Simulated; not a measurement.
# SiGeH₂ (singlet): from Hartree-Fock to the top rungs at distance Si1–H3 = 2.339 Å, cc-pVDZ

Aim: climb from Hartree-Fock through coupled cluster and multireference methods for SiGeH₂ (singlet) at one geometry and basis, and see what each rung misses.

Computed with an electronic-structure code, Gaussian basis. Level: cc-pVDZ, core rule «outside noble gas», up to 19 orbitals frozen.

The runs, in order: UHF; CCSD(T) on RHF; CCSD(T) on UHF; BCCD(T) on RHF; CISD; CCSDT(Q) on RHF; CCSDT(Q) on UHF; CASSCF and MRCISD+Q, 2 electrons in 2 orbitals; CASSCF and NEVPT2, 2 electrons in 2 orbitals; CASSCF and MRCISD+Q, 10 electrons in 10 orbitals; CASSCF and NEVPT2, 10 electrons in 10 orbitals.

19 further runs of the same task are left out: 2 for a mislabelled method, 11 that didn't finish, 6 set aside as unsound or not needed.

**1. The geometry**

The geometry derives from a PBE0/def2-TZVP stationary point (not a proven minimum). One bond is set to the value named and the two fragments are kept rigid. No spin-orbit coupling is included. The filled d shell of Ge may be among the frozen orbitals whatever the setting's name suggests; the logs give the count.

4 atoms, charge 0, spin multiplicity 1.

Atoms are counted from 1 here; the program's logs count them from 0.

Bond lengths: Si1–Ge2 2.167 Å, Si1–H4 1.620 Å, Ge2–H4 1.851 Å. Angles: Ge2–Si1–H4 56.3°, Si1–Ge2–H4 46.8°, Si1–H4–Ge2 76.9°.

In the tables R marks a restricted determinant and U an unrestricted one; 'valence' is the active space of 10 electrons in 10 orbitals; 'pair' is the active space of 2 electrons in 2 orbitals; energies count from the table's Hartree-Fock row.

**2. UHF**

The input, in.yaml:

```yaml
crystal:
  periodic: [false, false, false]
  atoms:
    - {symbol: Si, position_ang: [0.000000, 0.076697, 1.516901]}
    - {symbol: Ge, position_ang: [0.000000, -0.004322, -0.648205]}
    - {symbol: H, position_ang: [0.000000, -0.521654, 3.778072]}
    - {symbol: H, position_ang: [0.000000, -1.304011, 0.669307]}
basis:
  gaussian: {orbitals: cc-pVDZ}
magnetization: {spin_polarized: true, initial_magnetization: 0}
hamiltonian: {xc: hf}
output: {orbitals: {seedname: orbitals}}
```

On the command line:

```bash
> dft run in.yaml --threads 1 --pin off --events-out ev --progress --plain --max-ram 2393MiB
```

Standard output:

```text
Functional definition: HF
  name "HF"
  cite "Fock, Z. Phys. 61, 126 (1930) doi:10.1007/BF01340294"
  parent pbe
  exchange = exact_x
  correlation = 0
599 factors; integrals over basis functions are off by at most 1.3e-3 eV
mean field evaluation 1: about -64360.9995 eV, gradient 5.7e0 eV
mean field evaluation 2: about -64361.0154 eV, gradient 5.7e0 eV
mean field evaluation 4: about -64361.5230 eV, gradient 1.3e0 eV
mean field evaluation 8: about -64361.5537 eV, gradient 4.6e-3 eV
mean field evaluation 16: about -64361.5821 eV, gradient 3.7e-1 eV
mean field evaluation 32: about -64362.1548 eV, gradient 1.1e-1 eV
mean field evaluation 64: about -64362.1577 eV, gradient 1.0e0 eV
mean field evaluation 96: about -64361.2900 eV, gradient 4.4e0 eV
mean field evaluation 128: about -64362.1976 eV, gradient 7.4e-1 eV
mean field evaluation 160: about -64361.8114 eV, gradient 2.6e-1 eV
mean field evaluation 192: about -64361.8234 eV, gradient 4.7e-3 eV
mean field -64362.24389953 eV, -2365.2688370119 hartree, gradient 2.4e-5 eV, S^2 1.123954; 9 other end points of the search recorded, 0 dependent functions left out
reference -64362.24389953 eV, -2365.2688370119 hartree; 24, 24 occupied and 31, 31 virtual orbitals, 599 factors
Total energy: -64362.24389953 eV, -2365.2688370119 hartree
```

Run time: 6 s. Hardware: 1 thread of Arm Neoverse V1, shared host.

From the report: ⟨S²⟩ of the determinant 1.124 (pure singlet: 0.00). The determinant is far from a pure spin state, so its energy mixes those of several spin states (harmless only where they are near-degenerate, as at dissociation).

The unrestricted solution breaks the spin symmetry, so the restricted determinant is unstable here.

**3. CCSD(T) on RHF**

Changes to in.yaml since step 2:

```diff
@@ -9,4 +9,3 @@
   gaussian: {orbitals: cc-pVDZ}
-magnetization: {spin_polarized: true, initial_magnetization: 0}
-hamiltonian: {xc: hf}
-output: {orbitals: {seedname: orbitals}}
+magnetization: {spin_polarized: false}
+correlation: {method: ccsd_t, electrons: outside_noble_gas}
```

Launched as before.

Standard output (excerpt; [...] marks lines left out):

```text
Functional definition: HF
  name "HF"
  cite "Fock, Z. Phys. 61, 126 (1930) doi:10.1007/BF01340294"
  parent pbe
[...]
599 factors; integrals over basis functions are off by at most 1.3e-3 eV
[...]
mean field -64361.55370843 eV, -2365.2434729568 hartree, gradient 2.1e-6 eV, S^2 0.000000; 0 other end points of the search recorded, 0 dependent functions left out; unrestricted orbitals would lower it
19 core orbitals not correlated: weight in the atoms' cores, before any rotation towards them, 1.000 or more for the frozen orbitals, at most 0.000 for the correlated occupied ones
reference -64361.55370843 eV, -2365.2434729568 hartree; 5, 5 occupied and 31, 31 virtual orbitals, 599 factors
second order -5.37757061 eV of doubles, -0.00000000 eV of singles
cycle   1  -5.90397774 eV  change   -5.3e-1 eV  update   1.1e-1
[...]
cycle  12  -6.40012787 eV  change    3.4e-6 eV  update   6.1e-6
perturbative correction -0.41718075 eV, -0.0153311098 hartree
Total energy: -64368.37101705 eV, -2365.4940044275 hartree
```

Wall time 1.4 s (1 thread of Arm Neoverse V1, shared host).

From the report: correlation -6.8173 eV; T1 0.028; largest double amplitude 0.22.

**4. CCSD(T) on UHF**

Changes to in.yaml since step 3:

```diff
@@ -9,3 +9,3 @@
   gaussian: {orbitals: cc-pVDZ}
-magnetization: {spin_polarized: false}
+magnetization: {spin_polarized: true, initial_magnetization: 0}
 correlation: {method: ccsd_t, electrons: outside_noble_gas}
```

The command is unchanged.

Standard output (excerpt; [...] marks lines left out):

```text
Functional definition: HF
  name "HF"
  cite "Fock, Z. Phys. 61, 126 (1930) doi:10.1007/BF01340294"
  parent pbe
[...]
599 factors; integrals over basis functions are off by at most 1.3e-3 eV
[...]
mean field -64362.24389953 eV, -2365.2688370119 hartree, gradient 6.7e-6 eV, S^2 1.123955; 26 other end points of the search recorded, 0 dependent functions left out
determinant -64362.24389953 eV, -2365.2688370119 hartree, with singles and doubles -64367.77618091 eV, -2365.4721446028 hartree
determinant -64362.20907668 eV, -2365.2675572959 hartree, with singles and doubles -64367.77354369 eV, -2365.4720476867 hartree
determinant -64361.82337059 eV, -2365.2533828584 hartree, with singles and doubles -64366.85755311 eV, -2365.4383856536 hartree
determinant -64360.27228803 eV, -2365.1963816257 hartree, with singles and doubles -64365.34703862 eV, -2365.3828752702 hartree
[...]
determinant -64358.84850514 eV, -2365.1440585695 hartree, with singles and doubles -64364.89185892 eV, -2365.3661477248 hartree
determinant -64362.24389953 eV, -2365.2688370119 hartree, with singles and doubles -64367.86131786 eV, -2365.4752733278 hartree
determinant -64362.20907668 eV, -2365.2675572959 hartree, with singles and doubles -64367.85825818 eV, -2365.4751608868 hartree
19 core orbitals not correlated: weight in the atoms' cores, before any rotation towards them, 1.000 or more for the frozen orbitals, at most 0.001 for the correlated occupied ones
reference -64362.20907668 eV, -2365.2675572959 hartree; 5, 5 occupied and 31, 31 virtual orbitals, 599 factors
second order -4.23849803 eV of doubles, -0.00000000 eV of singles
cycle   1  -5.64918106 eV  change    4.4e-7 eV  update   3.5e-6
perturbative correction -0.39435731 eV, -0.0144923639 hartree
WARN: the results are in doubt because among natural orbitals full CI differs from the method by -0.086 eV
Total energy: -64368.25261505 eV, -2365.4896532346 hartree
In doubt: among natural orbitals full CI differs from the method by -0.086 eV
```

Wall time 24 s (1 thread of Arm Neoverse V1, shared host).

From the report: ⟨S²⟩ of the determinant 1.067 (pure singlet: 0.00); correlation -6.0435 eV; T1 0.101; largest double amplitude 0.16. The determinant is far from a pure spin state, so its energy mixes those of several spin states (harmless only where they are near-degenerate, as at dissociation). The program marks this result as in doubt; its last lines say why.

**5. BCCD(T) on RHF**

Changes to in.yaml since step 4:

```diff
@@ -9,3 +9,3 @@
   gaussian: {orbitals: cc-pVDZ}
-magnetization: {spin_polarized: true, initial_magnetization: 0}
-correlation: {method: ccsd_t, electrons: outside_noble_gas}
+magnetization: {spin_polarized: false}
+correlation: {method: bccd_t, electrons: outside_noble_gas}
```

Same command.

Standard output (excerpt; [...] marks lines left out):

```text
Functional definition: HF
  name "HF"
  cite "Fock, Z. Phys. 61, 126 (1930) doi:10.1007/BF01340294"
  parent pbe
[...]
599 factors; integrals over basis functions are off by at most 1.3e-3 eV
[...]
mean field -64361.55370843 eV, -2365.2434729568 hartree, gradient 2.1e-6 eV, S^2 0.000000; 0 other end points of the search recorded, 0 dependent functions left out; unrestricted orbitals would lower it
19 core orbitals not correlated: weight in the atoms' cores, before any rotation towards them, 1.000 or more for the frozen orbitals, at most 0.000 for the correlated occupied ones
reference -64361.55370843 eV, -2365.2434729568 hartree; 5, 5 occupied and 31, 31 virtual orbitals, 599 factors
second order -5.37757061 eV of doubles, -0.00000000 eV of singles
cycle   1  -5.93323937 eV  change   -5.6e-1 eV  update   1.1e-1
[...]
cycle  14  -6.37478818 eV  change   -6.0e-6 eV  update   2.3e-6
perturbative correction -0.44573281 eV, -0.0163803785 hartree
Total energy: -64368.37422941 eV, -2365.4941224798 hartree
```

It took 1.6 s on 1 thread of Arm Neoverse V1, shared host.

From the report: correlation -6.8205 eV; largest double amplitude 0.22.

**6. CISD**

Changes to in.yaml since step 5:

```diff
@@ -9,3 +9,2 @@
   gaussian: {orbitals: cc-pVDZ}
-magnetization: {spin_polarized: false}
-correlation: {method: bccd_t, electrons: outside_noble_gas}
+correlation: {active_space: {ras: {orbitals: [5, 0, 31], electrons: 10, max_holes: 2, max_particles: 2}, fixed_orbitals: true}}
```

The command is unchanged.

Standard output:

```text
Functional definition: HF
  name "HF"
  cite "Fock, Z. Phys. 61, 126 (1930) doi:10.1007/BF01340294"
  parent pbe
  exchange = exact_x
  correlation = 0
599 factors; integrals over basis functions are off by at most 1.3e-3 eV
mean field evaluation 1: about -64360.9995 eV, gradient 8.1e0 eV
mean field evaluation 2: about -64361.0154 eV, gradient 8.1e0 eV
mean field evaluation 4: about -64361.5230 eV, gradient 1.9e0 eV
mean field evaluation 8: about -64361.5537 eV, gradient 3.1e-4 eV
mean field -64361.55370843 eV, -2365.2434729568 hartree, gradient 2.1e-6 eV, S^2 0.000000; 0 other end points of the search recorded, 0 dependent functions left out
reference -64361.55370843 eV, -2365.2434729568 hartree; 24, 24 occupied and 31, 31 virtual orbitals, 599 factors
state -64367.20333861 eV, -2365.4510930364 hartree
Total energy: -64367.20333861 eV, -2365.4510930364 hartree
```

It took 1.2 s on 1 thread of Arm Neoverse V1, shared host.

From the report: 17,756 determinants.

**7. CCSDT(Q) on RHF**

Changes to in.yaml since step 6:

```diff
@@ -9,2 +9,3 @@
   gaussian: {orbitals: cc-pVDZ}
-correlation: {active_space: {ras: {orbitals: [5, 0, 31], electrons: 10, max_holes: 2, max_particles: 2}, fixed_orbitals: true}}
+magnetization: {spin_polarized: false}
+correlation: {method: ccsdt_q, electrons: outside_noble_gas}
```

The command is unchanged.

Standard output (excerpt; [...] marks lines left out):

```text
Functional definition: HF
  name "HF"
  cite "Fock, Z. Phys. 61, 126 (1930) doi:10.1007/BF01340294"
  parent pbe
[...]
1080 factors; integrals over basis functions are off by at most 1.6e-7 eV
[...]
mean field -64361.55379825 eV, -2365.2434762576 hartree, gradient 5.8e-6 eV, S^2 0.000000; 0 other end points of the search recorded, 0 dependent functions left out; unrestricted orbitals would lower it
19 core orbitals not correlated: weight in the atoms' cores, before any rotation towards them, 1.000 or more for the frozen orbitals, at most 0.000 for the correlated occupied ones
reference -64361.55379825 eV, -2365.2434762576 hartree; 5, 5 occupied and 31, 31 virtual orbitals, 1080 factors
second order -5.37763061 eV of doubles, -0.00000000 eV of singles
cycle   1  -5.90398905 eV  change   -5.3e-1 eV  update   1.3e-1
[...]
cycle  19  -6.86114866 eV  change    1.0e-6 eV  update   5.9e-7
perturbative correction -0.04234278 eV, -0.0015560686 hartree
Total energy: -64368.45728969 eV, -2365.4971748889 hartree
```

Wall time 6.5 s (1 thread of Arm Neoverse V1, shared host).

From the report: correlation -6.9035 eV; T1 0.031; largest double amplitude 0.26.

**8. CCSDT(Q) on UHF**

Changes to in.yaml since step 7:

```diff
@@ -9,3 +9,3 @@
   gaussian: {orbitals: cc-pVDZ}
-magnetization: {spin_polarized: false}
+magnetization: {spin_polarized: true, initial_magnetization: 0}
 correlation: {method: ccsdt_q, electrons: outside_noble_gas}
```

The command is unchanged.

Standard output (excerpt; [...] marks lines left out):

```text
Functional definition: HF
  name "HF"
  cite "Fock, Z. Phys. 61, 126 (1930) doi:10.1007/BF01340294"
  parent pbe
[...]
1080 factors; integrals over basis functions are off by at most 1.6e-7 eV
[...]
mean field -64362.24400331 eV, -2365.2688408256 hartree, gradient 2.6e-6 eV, S^2 1.123968; 26 other end points of the search recorded, 0 dependent functions left out
determinant -64362.24400331 eV, -2365.2688408256 hartree, with singles and doubles -64367.77627729 eV, -2365.4721481446 hartree
determinant -64362.20916875 eV, -2365.2675606794 hartree, with singles and doubles -64367.77364293 eV, -2365.4720513335 hartree
determinant -64361.82346498 eV, -2365.2533863270 hartree, with singles and doubles -64366.85765276 eV, -2365.4383893158 hartree
determinant -64360.27238210 eV, -2365.1963850828 hartree, with singles and doubles -64365.34716065 eV, -2365.3828797548 hartree
[...]
determinant -64358.84861122 eV, -2365.1440624679 hartree, with singles and doubles -64364.89185372 eV, -2365.3661475336 hartree
determinant -64362.24400331 eV, -2365.2688408256 hartree, with singles and doubles -64367.86141561 eV, -2365.4752769203 hartree
determinant -64362.20916875 eV, -2365.2675606794 hartree, with singles and doubles -64367.85835796 eV, -2365.4751645536 hartree
19 core orbitals not correlated: weight in the atoms' cores, before any rotation towards them, 1.000 or more for the frozen orbitals, at most 0.001 for the correlated occupied ones
reference -64362.20916875 eV, -2365.2675606794 hartree; 5, 5 occupied and 31, 31 virtual orbitals, 1080 factors
second order -4.23852537 eV of doubles, -0.00000000 eV of singles
cycle   1  -4.80906019 eV  change   -5.7e-1 eV  update   1.2e-1
[...]
cycle  28  -6.18914453 eV  change   -3.6e-7 eV  update   1.6e-7
perturbative correction -0.05854874 eV, -0.0021516267 hartree
Total energy: -64368.45686202 eV, -2365.4971591723 hartree
```

Run time: 53 s. Hardware: 1 thread of Arm Neoverse V1, shared host; peak memory 0.31 GiB.

From the report: ⟨S²⟩ of the determinant 1.067 (pure singlet: 0.00); correlation -6.2477 eV; T1 0.128; largest double amplitude 0.22. The determinant is far from a pure spin state, so its energy mixes those of several spin states (harmless only where they are near-degenerate, as at dissociation).

(Part 1 of 2 ends here.)
